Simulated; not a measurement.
# Rb: a listed cell, distorted in several ways

Aim: see how energy, forces, stress and gap of Rb answer to further strains and shifts, swapped elements, distortions that keep the symmetry, other functionals. Nothing is relaxed unless a step says so.

Program: an electronic-structure code. Level of theory: DFT PBE, scalar-relativistic, plane waves, PAW. These are calculated values, not measurements.

**1. The system as given**

Symmetry: P6_3/mmc, No. 194, hexagonal system. Conventional cell: a = 5.089 Å, b = 5.089 Å, c = 16.884 Å, α = 90.00°, β = 90.00°, γ = 120.00°.

Coordinates:

```
CELL_PARAMETERS angstrom
5.08878 0.00000 0.00000
-2.54439 4.40701 0.00000
0.00000 0.00000 16.88373
ATOMIC_POSITIONS crystal
Rb 0.00000 0.00000 0.00000
Rb 0.33333 0.66667 0.75000
Rb 0.00000 0.00000 0.50000
Rb 0.66667 0.33333 0.25000
```

The structure comes from the Materials Project (structure only).

**2. Functional and cell changed: PBEsol**

What differs from the listed cell: strain xx, yy, zz, yz, xz, xy = -0.2, -0.2, -6.2, +0.0, +0.0, +0.0 %.

File input.yaml:

```yaml
crystal:
  lattice:
    - [5.0787039938, 0.0, 0.0]
    - [-2.5393519969, 4.398286677, 0.0]
    - [0.0, 0.0, 15.83727255]
  atoms:
    - { symbol: Rb, position: [0.0, 0.0, 0.0] }
    - { symbol: Rb, position: [0.33333333, 0.66666667, 0.75] }
    - { symbol: Rb, position: [0.0, 0.0, 0.5] }
    - { symbol: Rb, position: [0.66666667, 0.33333333, 0.25] }
basis:
  ecutwfc: 420
kpoints:
  mp_grid: { grid: [9, 9, 4] }
hamiltonian:
  xc: pbesol
scf:
  occupations: { method: gaussian, width: 0.1 }
output:
  forces: true
  stress: true
  eigenvalues: true
```

Command:

```bash
$ dft run input.yaml --threads 1 --pin off --max-ram 1331MiB --backend cpu --events-out ev --progress --plain --runs-dir out
```

Standard output, shortened:

```text
Warning: RAYON_NUM_THREADS=1 ignored (pool sized by the plan → 1); use --threads N
[...]
Pseudopotentials: kind: paw
Pseudopotential: Rb, paw, valence charge 9, recommended cutoff 420 eV (normal), Rb.paw
Functional definition: PBEsol
[...]
Crystal: 4 atoms, lattice volume = 353.767 Å³
Basis set: ecut = 420 eV, 6983 PW (Γ), exchange–correlation on 72×72×216 points (8 copies of the dense FFT grid, shifted against one another)
Bands: 22, of which v1, the nominal top of the filled ones, is band 18 counted from 1 (17 counted from 0)
Symmetry: 24 space group operations
Space group: P63/mmc (ITA 194), of the structure as read, at distance tolerance 7.1e-5 Å
k-points: 36 of 324
[...]
SCF iter   1: F=—  HF=-12867.972639 eV  |F-HF|=—  |Δ(HF+E_count)|=         —  Δρ=6.26e-4  dr2=5.88e-4  ethr=1.77e-3  ⟨swp⟩=7.5  Hψ=3749  notcnv=0
[...]
SCF iter   6: F=-12867.973138 eV  HF=-12867.973138 eV  |F-HF|=7.22e-10  |Δ(HF+E_count)|=   1.40e-7  Δρ=2.40e-6  dr2=5.44e-8  ethr=2.78e-10  ⟨swp⟩=5.8  Hψ=4378  notcnv=0
[...]
SCF converged after 6 iterations
Free energy (F): -12867.973138 eV
[...]
E sigma→0 (E₀):  -12867.962955 eV
Entropy (-TS):   -0.020367 eV (-5.092 meV/atom)
Fermi energy:    2.010573 eV
[...]
--- Forces (eV/Å), atoms counted from 1 ---
  atom   1  Rb    -0.00000000     0.00000000     0.00000000
  atom   2  Rb    -0.00000000    -0.00000000     0.00000000
  atom   3  Rb    -0.00000000     0.00000000     0.00000000
  atom   4  Rb     0.00000000     0.00000000     0.00000000
[...]
--- Stress (GPa, compression-positive) ---
       -0.131814       0.000000       0.000000
        0.000000      -0.131814      -0.000000
        0.000000      -0.000000       0.092537
  P = ⅓ Tr σ = -0.0570 GPa (-0.570 kbar)
--- Band table (eV; the first three rows and the last of 36) ---
  k-point 0: bands = ["-26.8415", "-26.8392", "-26.8384", "-26.8360", "-10.9986", "-10.9415", "-10.9399", "-10.9042", "-10.9042", "-10.8951", "-10.8951", "-10.8947", "-10.8947", "-10.8856", "-10.8856", "-10.8811", "-0.0202", "0.7113", "0.7121", "2.2360", "2.8112", "4.4693"]
[...]
```

Run time: 23 s. Hardware: 1 thread of an x86-64 CPU, shared host; peak memory 0.59 GiB.

**3. A distortion that keeps the symmetry**

What differs from the listed cell: strain xx, yy, zz, yz, xz, xy = +1.6, +1.6, +3.1, +0.0, +0.0, +0.0 %.

input.yaml: that of step 2 with these lines changed.

```diff
@@ -2,5 +2,5 @@
   lattice:
-    - [5.0787039938, 0.0, 0.0]
-    - [-2.5393519969, 4.398286677, 0.0]
-    - [0.0, 0.0, 15.83727255]
+    - [5.1681138545, 0.0, 0.0]
+    - [-2.5840569273, 4.4757178877, 0.0]
+    - [0.0, 0.0, 17.4001990547]
   atoms:
@@ -15,3 +15,3 @@
 hamiltonian:
-  xc: pbesol
+  xc: pbe
 scf:
```

Command:

```bash
$ dft run input.yaml --threads 1 --pin off --max-ram 1331MiB --backend cpu --events-out ev --progress --plain --runs-dir out
```

Standard output, shortened:

```text
Warning: RAYON_NUM_THREADS=1 ignored (pool sized by the plan → 1); use --threads N
[...]
[... 2 set-up lines as earlier in the session ...]
Functional definition: PBE
[...]
Crystal: 4 atoms, lattice volume = 402.484 Å³
Basis set: ecut = 420 eV, 7829 PW (Γ), exchange–correlation on 72×72×240 points (8 copies of the dense FFT grid, shifted against one another)
Bands: 22, of which v1, the nominal top of the filled ones, is band 18 counted from 1 (17 counted from 0)
[... 1 set-up line as earlier in the session ...]
Space group: P63/mmc (ITA 194), of the structure as read, at distance tolerance 7.4e-5 Å
k-points: 36 of 324
[...]
SCF iter   1: F=—  HF=-13069.384271 eV  |F-HF|=—  |Δ(HF+E_count)|=         —  Δρ=2.43e-4  dr2=5.44e-4  ethr=1.77e-3  ⟨swp⟩=7.9  Hψ=3784  notcnv=0
[...]
SCF iter   8: F=-13069.384405 eV  HF=-13069.384405 eV  |F-HF|=5.00e-10  |Δ(HF+E_count)|=   3.14e-9  Δρ=2.37e-6  dr2=2.18e-8  ethr=2.78e-10  ⟨swp⟩=6.3  Hψ=3389  notcnv=0
[...]
SCF converged after 8 iterations
Free energy (F): -13069.384405 eV
[...]
E sigma→0 (E₀):  -13069.376272 eV
Entropy (-TS):   -0.016266 eV (-4.067 meV/atom)
Fermi energy:    1.567693 eV
[...]
--- Forces (eV/Å), atoms counted from 1 ---
  atom   1  Rb     0.00000000    -0.00000000    -0.00000000
  atom   2  Rb     0.00000000     0.00000000     0.00000000
  atom   3  Rb    -0.00000000    -0.00000000     0.00000000
  atom   4  Rb    -0.00000000    -0.00000000     0.00000000
[...]
--- Stress (GPa, compression-positive) ---
       -0.205603       0.000000       0.000000
        0.000000      -0.205603       0.000000
        0.000000       0.000000      -0.262224
  P = ⅓ Tr σ = -0.2245 GPa (-2.245 kbar)
--- Band table (eV; the first three rows and the last of 36) ---
  k-point 0: bands = ["-27.4097", "-27.4089", "-27.4086", "-27.4078", "-11.5220", "-11.4925", "-11.4919", "-11.4676", "-11.4676", "-11.4638", "-11.4638", "-11.4637", "-11.4637", "-11.4619", "-11.4599", "-11.4599", "-0.2971", "0.2931", "0.2935", "1.6084", "2.0742", "3.6840"]
[...]
```

Run time: 30 s. Hardware: 1 thread of an x86-64 CPU, shared host; peak memory 0.62 GiB.

**4. Functional and cell changed: r2SCAN**

Against the listed cell: strain xx, yy, zz, yz, xz, xy = +2.5, +2.5, +1.0, +0.0, +0.0, +0.0 %.

input.yaml: that of step 3 with these lines changed.

```diff
@@ -2,5 +2,5 @@
   lattice:
-    - [5.1681138545, 0.0, 0.0]
-    - [-2.5840569273, 4.4757178877, 0.0]
-    - [0.0, 0.0, 17.4001990547]
+    - [5.2147779651, 0.0, 0.0]
+    - [-2.6073889825, 4.5161301929, 0.0]
+    - [0.0, 0.0, 17.0485110446]
   atoms:
@@ -11,3 +11,3 @@
 basis:
-  ecutwfc: 420
+  ecutwfc: 500
 kpoints:
@@ -15,3 +15,3 @@
 hamiltonian:
-  xc: pbe
+  xc: r2scan
 scf:
```

Command:

```bash
$ dft run input.yaml --threads 1 --pin off --max-ram 1331MiB --backend cpu --events-out ev --progress --plain --runs-dir out
```

Standard output, shortened:

```text
Warning: RAYON_NUM_THREADS=1 ignored (pool sized by the plan → 1); use --threads N
[...]
[... 1 set-up line as earlier in the session ...]
Pseudopotential: Rb, paw, valence charge 9, recommended cutoff 500 eV (meta_gga), Rb.paw
Functional definition: r2SCAN
[...]
Crystal: 4 atoms, lattice volume = 401.503 Å³
Basis set: ecut = 500 eV, 10239 PW (Γ), exchange–correlation on 160×160×500 points (64 copies of the dense FFT grid, shifted against one another)
Bands: 22, of which v1, the nominal top of the filled ones, is band 18 counted from 1 (17 counted from 0)
[... 2 set-up lines as earlier in the session ...]
k-points: 36 of 324
[...]
SCF iter   1: F=—  HF=-13111.965408 eV  |F-HF|=—  |Δ(HF+E_count)|=         —  Δρ=2.17e-3  dr2=8.57e-3  dr2_τ=2.07e-3  ethr=1.77e-3  ⟨swp⟩=7.8  Hψ=3789  notcnv=0
[...]
SCF iter   8: F=-13111.986655 eV  HF=-13111.986655 eV  |F-HF|=4.63e-8  |Δ(HF+E_count)|=   1.12e-7  Δρ=1.43e-6  dr2=3.09e-8  dr2_τ=1.09e-10  ethr=2.78e-10  ⟨swp⟩=5.7  Hψ=3491  notcnv=0
[...]
SCF converged after 8 iterations
Free energy (F): -13111.986655 eV
[...]
E sigma→0 (E₀):  -13111.978180 eV
Entropy (-TS):   -0.016951 eV (-4.238 meV/atom)
Fermi energy:    1.635946 eV
[...]
--- Forces (eV/Å), atoms counted from 1 ---
  atom   1  Rb     0.00000000    -0.00000000     0.00000000
  atom   2  Rb    -0.00000000    -0.00000000     0.00000000
  atom   3  Rb    -0.00000000    -0.00000000    -0.00000000
  atom   4  Rb     0.00000000     0.00000000     0.00000000
[...]
--- Stress (GPa, compression-positive) ---
       -0.140056      -0.000000       0.000000
       -0.000000      -0.140056       0.000000
        0.000000       0.000000      -0.095436
  P = ⅓ Tr σ = -0.1252 GPa (-1.252 kbar)
--- Band table (eV; the first three rows and the last of 36) ---
[... band rows left out ...]
[...]
```

Run time: 82 s. Hardware: 1 thread of an x86-64 CPU, shared host; peak memory 1.1 GiB.

**5. A distortion of lower symmetry**

What differs from the listed cell: strain xx, yy, zz, yz, xz, xy = +6.7, +6.7, -2.3, +0.0, +0.0, +0.0 %; atoms moved by 0.03 Å root mean square, at most 0.03 Å.

File input.yaml:

```yaml
crystal:
  lattice:
    - [5.4290155937, 0.0, 0.0]
    - [-2.7145077969, 4.7016654218, 0.0]
    - [0.0, 0.0, 16.4930364631]
  atoms:
    - { symbol: Rb, position: [0.0, 0.0, -0.001776859] }
    - { symbol: Rb, position: [0.33333333, 0.66666667, 0.751776859] }
    - { symbol: Rb, position: [0.0, 0.0, 0.498223141] }
    - { symbol: Rb, position: [0.66666667, 0.33333333, 0.251776859] }
basis:
  ecutwfc: 420
kpoints:
  mp_grid: { grid: [9, 9, 4] }
hamiltonian:
  xc: pbe
scf:
  occupations: { method: gaussian, width: 0.1 }
output:
  forces: true
  stress: true
  eigenvalues: true
```

Command:

```bash
$ dft run input.yaml --threads 1 --pin off --max-ram 1331MiB --backend cpu --events-out ev --progress --plain --runs-dir out
```

Standard output, shortened:

```text
Warning: RAYON_NUM_THREADS=1 ignored (pool sized by the plan → 1); use --threads N
[...]
[... 3 set-up lines as earlier in the session ...]
[...]
Crystal: 4 atoms, lattice volume = 420.992 Å³
Basis set: ecut = 420 eV, 8137 PW (Γ), exchange–correlation on 80×80×240 points (8 copies of the dense FFT grid, shifted against one another)
Bands: 22, of which v1, the nominal top of the filled ones, is band 18 counted from 1 (17 counted from 0)
Symmetry: 12 space group operations
Space group: P63mc (ITA 186), of the structure as read, at distance tolerance 7.5e-5 Å
k-points: 36 of 324 (time reversal used)
[...]
SCF iter   1: F=—  HF=-13069.337213 eV  |F-HF|=—  |Δ(HF+E_count)|=         —  Δρ=2.16e-4  dr2=3.75e-4  ethr=1.77e-3  ⟨swp⟩=8.1  Hψ=3792  notcnv=0
[...]
SCF iter   8: F=-13069.337565 eV  HF=-13069.337565 eV  |F-HF|=3.19e-9  |Δ(HF+E_count)|=   1.09e-8  Δρ=2.28e-6  dr2=2.62e-8  ethr=2.78e-10  ⟨swp⟩=6.6  Hψ=3411  notcnv=0
[...]
SCF converged after 8 iterations
Free energy (F): -13069.337565 eV
[...]
E sigma→0 (E₀):  -13069.326064 eV
Entropy (-TS):   -0.023003 eV (-5.751 meV/atom)
Fermi energy:    1.390152 eV
[...]
--- Forces (eV/Å), atoms counted from 1 ---
  atom   1  Rb     0.00000000     0.00000000     0.01485400
  atom   2  Rb    -0.00000000    -0.00000000    -0.01485387
  atom   3  Rb    -0.00000000    -0.00000000     0.01485400
  atom   4  Rb     0.00000000     0.00000000    -0.01485387
[...]
--- Stress (GPa, compression-positive) ---
       -0.355041      -0.000000      -0.000000
        0.000000      -0.355041      -0.000000
       -0.000000      -0.000000      -0.158311
  P = ⅓ Tr σ = -0.2895 GPa (-2.895 kbar)
--- Band table (eV; the first three rows and the last of 36) ---
  k-point 0: bands = ["-27.6054", "-27.6047", "-27.6029", "-27.6023", "-11.7223", "-11.6924", "-11.6861", "-11.6709", "-11.6709", "-11.6659", "-11.6659", "-11.6641", "-11.6641", "-11.6590", "-11.6590", "-11.6555", "-0.4051", "0.2343", "0.2685", "1.7163", "2.1599", "3.8054"]
[...]
```

Run time: 41 s. Hardware: 1 thread of an x86-64 CPU, shared host; peak memory 0.64 GiB.

**6. Substitution of an element, cell strained: Rb → Cs, first probe**

What differs from the listed cell: Cs takes all sites of Rb, and lengths are scaled by 1.065 as a first guess of the size; strain xx, yy, zz, yz, xz, xy = -3.9, -3.9, -3.9, +0.0, +0.0, +0.0 %.

File input.yaml:

```yaml
crystal:
  lattice:
    - [5.2126338309, 0.0, 0.0]
    - [-2.6063169154, 4.5142733182, 0.0]
    - [0.0, 0.0, 17.2946530516]
  atoms:
    - { symbol: Cs, position: [0.0, 0.0, 0.0] }
    - { symbol: Cs, position: [0.33333333, 0.66666667, 0.75] }
    - { symbol: Cs, position: [0.0, 0.0, 0.5] }
    - { symbol: Cs, position: [0.66666667, 0.33333333, 0.25] }
basis:
  ecutwfc: 420
kpoints:
  mp_grid: { grid: [6, 6, 1] }
hamiltonian:
  xc: pbe
scf:
  occupations: { method: gaussian, width: 0.1 }
output:
  forces: true
  stress: true
  eigenvalues: true
```

Command:

```bash
$ dft run input.yaml --threads 1 --pin off --max-ram 1331MiB --backend cpu --events-out ev --progress --plain --runs-dir out
```

Standard output, shortened:

```text
Warning: RAYON_NUM_THREADS=1 ignored (pool sized by the plan → 1); use --threads N
[...]
[... 1 set-up line as earlier in the session ...]
Pseudopotential: Cs, paw, valence charge 9, recommended cutoff 420 eV (normal), Cs.paw
[... 1 set-up line as earlier in the session ...]
[...]
Crystal: 4 atoms, lattice volume = 406.965 Å³
Basis set: ecut = 420 eV, 7923 PW (Γ), exchange–correlation on 72×72×240 points (8 copies of the dense FFT grid, shifted against one another)
Bands: 22, of which v1, the nominal top of the filled ones, is band 18 counted from 1 (17 counted from 0)
[... 2 set-up lines as earlier in the session ...]
k-points: 7 of 36
[...]
SCF iter   1: F=—  HF=-22683.049259 eV  |F-HF|=—  |Δ(HF+E_count)|=         —  Δρ=2.71e-4  dr2=6.05e-4  ethr=1.77e-3  ⟨swp⟩=6.7  Hψ=766  notcnv=0
[...]
SCF iter   6: F=-22683.049229 eV  HF=-22683.049229 eV  |F-HF|=7.28e-10  |Δ(HF+E_count)|=   1.27e-7  Δρ=1.02e-6  dr2=1.18e-8  ethr=2.78e-10  ⟨swp⟩=10.6  Hψ=790  notcnv=0
[...]
SCF converged after 6 iterations
Free energy (F): -22683.049229 eV
[...]
E sigma→0 (E₀):  -22683.043385 eV
Entropy (-TS):   -0.011689 eV (-2.922 meV/atom)
Fermi energy:    2.784992 eV
[...]
--- Forces (eV/Å), atoms counted from 1 ---
  atom   1  Cs    -0.00000000    -0.00000000    -0.00000000
  atom   2  Cs     0.00000000    -0.00000000     0.00000000
  atom   3  Cs    -0.00000000    -0.00000000     0.00000000
  atom   4  Cs     0.00000000     0.00000000     0.00000000
[...]
--- Stress (GPa, compression-positive) ---
        0.432851       0.000000       0.000000
        0.000000       0.432851       0.000000
        0.000000       0.000000       0.236925
  P = ⅓ Tr σ = 0.3675 GPa (3.675 kbar)
--- Band table (eV; the first three rows and the last of 7) ---
  k-point 0: bands = ["-21.0040", "-21.0015", "-20.9936", "-20.9911", "-7.9240", "-7.8301", "-7.8241", "-7.7523", "-7.7523", "-7.7433", "-7.7433", "-7.7349", "-7.7349", "-7.7258", "-7.7258", "-7.7254", "0.9831", "1.6514", "1.6554", "2.6894", "3.6314", "4.3937"]
[...]
```

It took 9.2 s on 1 thread of an x86-64 CPU, shared host; peak memory 0.52 GiB.

**7. One element swapped, cell strained: Rb → Cs**

input.yaml: that of step 6 with these lines changed.

```diff
@@ -13,3 +13,3 @@
 kpoints:
-  mp_grid: { grid: [6, 6, 1] }
+  mp_grid: { grid: [9, 9, 4] }
 hamiltonian:
```

Command:

```bash
$ dft run input.yaml --threads 1 --pin off --max-ram 1331MiB --backend cpu --events-out ev --progress --plain --runs-dir out
```

Standard output, shortened:

```text
Warning: RAYON_NUM_THREADS=1 ignored (pool sized by the plan → 1); use --threads N
[...]
[... 3 set-up lines as earlier in the session ...]
[...]
Crystal: 4 atoms, lattice volume = 406.965 Å³
Basis set: ecut = 420 eV, 7923 PW (Γ), exchange–correlation on 72×72×240 points (8 copies of the dense FFT grid, shifted against one another)
Bands: 22, of which v1, the nominal top of the filled ones, is band 18 counted from 1 (17 counted from 0)
[... 2 set-up lines as earlier in the session ...]
k-points: 36 of 324
[...]
SCF iter   1: F=—  HF=-22683.015413 eV  |F-HF|=—  |Δ(HF+E_count)|=         —  Δρ=2.76e-4  dr2=5.65e-4  ethr=1.77e-3  ⟨swp⟩=6.8  Hψ=3890  notcnv=0
[...]
SCF iter   7: F=-22683.015454 eV  HF=-22683.015454 eV  |F-HF|=3.32e-8  |Δ(HF+E_count)|=   1.20e-8  Δρ=3.15e-6  dr2=9.40e-8  ethr=2.78e-10  ⟨swp⟩=8.3  Hψ=3881  notcnv=0
[...]
SCF converged after 7 iterations
Free energy (F): -22683.015454 eV
[...]
E sigma→0 (E₀):  -22683.005317 eV
Entropy (-TS):   -0.020275 eV (-5.069 meV/atom)
Fermi energy:    2.798440 eV
[...]
--- Forces (eV/Å), atoms counted from 1 ---
  atom   1  Cs     0.00000000     0.00000000    -0.00000000
  atom   2  Cs    -0.00000000    -0.00000000     0.00000000
  atom   3  Cs    -0.00000000     0.00000000    -0.00000000
  atom   4  Cs     0.00000000     0.00000000     0.00000000
[...]
--- Stress (GPa, compression-positive) ---
        0.356566       0.000000       0.000000
        0.000000       0.356566       0.000000
        0.000000       0.000000       0.337721
  P = ⅓ Tr σ = 0.3503 GPa (3.503 kbar)
--- Band table (eV; the first three rows and the last of 36) ---
  k-point 0: bands = ["-21.0023", "-20.9979", "-20.9964", "-20.9920", "-7.9270", "-7.8311", "-7.8295", "-7.7494", "-7.7494", "-7.7375", "-7.7375", "-7.7361", "-7.7361", "-7.7287", "-7.7242", "-7.7242", "0.9838", "1.6536", "1.6539", "2.6881", "3.6341", "4.3939"]
[...]
```

It took 44 s on 1 thread of an x86-64 CPU, shared host; peak memory 0.66 GiB.

**8. A distortion of lower symmetry**

The change: strain xx, yy, zz, yz, xz, xy = -1.5, -1.5, +4.5, +0.0, +0.0, +0.0 %; atoms moved by 0.15 Å root mean square, at most 0.21 Å.

File input.yaml:

```yaml
crystal:
  lattice:
    - [5.0115321008, 0.0, 0.0]
    - [-2.5057660504, 4.3401141112, 0.0]
    - [0.0, 0.0, 17.6404544739]
  atoms:
    - { symbol: Rb, position: [0.0, 0.0, -0.0125642904] }
    - { symbol: Rb, position: [0.33333333, 0.66666667, 0.75] }
    - { symbol: Rb, position: [0.0, 0.0, 0.5125642904] }
    - { symbol: Rb, position: [0.66666667, 0.33333333, 0.25] }
basis:
  ecutwfc: 420
kpoints:
  mp_grid: { grid: [9, 9, 2] }
hamiltonian:
  xc: pbe
scf:
  occupations: { method: gaussian, width: 0.1 }
output:
  forces: true
  stress: true
  eigenvalues: true
```

Command:

```bash
$ dft run input.yaml --threads 1 --pin off --max-ram 1331MiB --backend cpu --events-out ev --progress --plain --runs-dir out
```

Standard output, shortened:

```text
Warning: RAYON_NUM_THREADS=1 ignored (pool sized by the plan → 1); use --threads N
[...]
[... 3 set-up lines as earlier in the session ...]
[...]
Crystal: 4 atoms, lattice volume = 383.691 Å³
Basis set: ecut = 420 eV, 7529 PW (Γ), exchange–correlation on 72×72×240 points (8 copies of the dense FFT grid, shifted against one another)
Bands: 22, of which v1, the nominal top of the filled ones, is band 18 counted from 1 (17 counted from 0)
[... 1 set-up line as earlier in the session ...]
Space group: P-6m2 (ITA 187), of the structure as read, at distance tolerance 7.3e-5 Å
k-points: 24 of 162 (time reversal used)
[...]
SCF iter   1: F=—  HF=-13069.381330 eV  |F-HF|=—  |Δ(HF+E_count)|=         —  Δρ=5.36e-4  dr2=4.76e-2  ethr=1.77e-3  ⟨swp⟩=7.7  Hψ=2519  notcnv=0
[...]
SCF iter   8: F=-13069.377095 eV  HF=-13069.377095 eV  |F-HF|=5.10e-8  |Δ(HF+E_count)|=   1.04e-8  Δρ=1.98e-6  dr2=7.15e-8  ethr=2.78e-10  ⟨swp⟩=8.0  Hψ=2486  notcnv=0
[...]
SCF converged after 8 iterations
Free energy (F): -13069.377095 eV
[...]
E sigma→0 (E₀):  -13069.365616 eV
Entropy (-TS):   -0.022957 eV (-5.739 meV/atom)
Fermi energy:    1.752847 eV
[...]
--- Forces (eV/Å), atoms counted from 1 ---
  atom   1  Rb    -0.00000000     0.00000000     0.05564205
  atom   2  Rb     0.00000000    -0.00000000    -0.00000000
  atom   3  Rb     0.00000000     0.00000000    -0.05564205
  atom   4  Rb     0.00000000     0.00000000     0.00000000
[...]
--- Stress (GPa, compression-positive) ---
       -0.016361       0.000000       0.000000
        0.000000      -0.016361      -0.000000
        0.000000      -0.000000      -0.263023
  P = ⅓ Tr σ = -0.0986 GPa (-0.986 kbar)
--- Band table (eV; the first three rows and the last of 24) ---
  k-point 0: bands = ["-27.2268", "-27.1994", "-27.1994", "-27.1727", "-11.3201", "-11.2947", "-11.2845", "-11.2745", "-11.2745", "-11.2493", "-11.2493", "-11.2488", "-11.2488", "-11.2385", "-11.2234", "-11.2234", "-0.1805", "0.4060", "0.4066", "1.6726", "2.1726", "3.7140"]
[...]
```

It took 23 s on 1 thread of an x86-64 CPU, shared host; peak memory 0.54 GiB.

**9. All points side by side**

```
step                                         case  energy (meV/atom)  pressure (GPa)  largest force (eV/Å)  gap on the mesh (eV)
   2          functional and cell changed: PBEsol                n/a            -0.1                  0.00                  0.00
   3         a distortion that keeps the symmetry               +0.0            -0.2                  0.00                  0.00
   4          functional and cell changed: r2SCAN                n/a            -0.1                  0.00                  0.00
   5               a distortion of lower symmetry              +12.6            -0.3                  0.01                  0.00
   7  one element swapped, cell strained: Rb → Cs                n/a             0.4                  0.00                  0.00
   8               a distortion of lower symmetry              +2.7*            -0.1                  0.06                  0.00
```

Energies are counted from step 3, with the smearing taken to zero; a star marks another k mesh, which can shift energies by itself, so starred rows don't rank against the others. Other atoms or functionals have another zero of energy (n/a). A gap of 0.00 means none on the mesh at this level.

**Reading.** Among the distorted cells of the listed formula and level the largest force, 0.06 eV/Å, comes in step 8, shared by 2 atoms. The distorted cells of the listed formula and level show no gap on the mesh.
